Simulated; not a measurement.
Runs of the program on Cu3O2. The structure is tetragonal, space group I4/mmm (No. 139). The conventional cell has a = 4.046 Å, b = 4.046 Å, c = 7.347 Å, α = 90.00°, β = 90.00°, γ = 90.00°. Cu (site symmetry 4/mmm) has 4 O at 2.02 Å as nearest neighbours. Cu (site symmetry -4m2) is surrounded by 2 O at 1.84 Å. O (site symmetry mmm) has 4 Cu at 1.84 to 2.02 Å as nearest neighbours. The cell comes from a database or a generator and needn't be the stable form of this composition.

| task | level | U | cell | k mesh | hubbard projectors | double counting | mesh quality | gap on the mesh (eV) | pressure (GPa) | relaxed volume (Å³/atom) |
| --- | --- | --- | --- | --- | --- | --- | --- | --- | --- | --- |
| single point | PBE0 | - | as given | 6 × 6 × 6 | - | - | coarse | none | - | - |
| relaxation of cell and atoms | BLYP | - | relaxed | 9 × 9 × 9 | - | - | not flagged | none | 0.0 | 12.90 |
| relaxation of cell and atoms | revPBE | - | relaxed | 9 × 9 × 9 | - | - | not flagged | none | 0.0 | (a) |
| projected density of states | PBE+U | Cu d U = 1 eV | as given | 9 × 9 × 9 | ortho-atomic (the default) | fll (the default) | not flagged | none | 1.2 | - |
| relaxation of cell and atoms | LDA | - | relaxed | 9 × 9 × 9 | - | - | not flagged | none | 0.0 | 10.98 |

Alike in all rows: potentials or basis built-in PAW; no spin polarisation; cutoff (eV) 420; smearing fermi-dirac 0.05 eV.

Estimate the missing entries.

(a) 12.53.

Caveats: some runs use coarse meshes; an odd number of electrons without spin polarisation forces a metal; a magnetic or distorted state may lie lower; the run has no spin polarisation; the PAW data sets come from PBE, with cores solved anew for the run's functional, which leaves a small shift of forces and pressure (some runs); the plane-wave basis is chosen anew once the cell has moved, so the energies of steps on either side of that aren't comparable (some runs); semilocal functionals often make such compounds metallic where correlation or magnetic order opens a gap, which also shifts bond lengths (some runs); the potentials were made for another functional, which shifts forces and pressure (some runs).

A k mesh can miss the band edges.

A gap of «none» marks a metal or a gap under the smearing width.

Not every run made on this cell is shown here.

Timing: 5 timed runs behind this (inputs of 5 atoms) took 24 to 62 s of wall time each (median 58 s), on 2 threads of various AMD EPYC and Arm Neoverse processors, plus one NVIDIA H100 GPU for one of the runs. Of these: revPBE cell relaxation, 48 s on 2 threads; LDA cell relaxation, 58 s on 2 threads; PBE0 single point, 60 s on one NVIDIA H100 GPU, with 2 threads; BLYP cell relaxation, 62 s on 2 threads. Launch command of the longest: `dft run input.yaml --threads 2 --pin off --max-ram 5632MiB --backend cpu --events-out ev --progress --plain --runs-dir out`. This isn't a like-for-like benchmark. The hosts were shared, so the times are rough. The program was a development build.
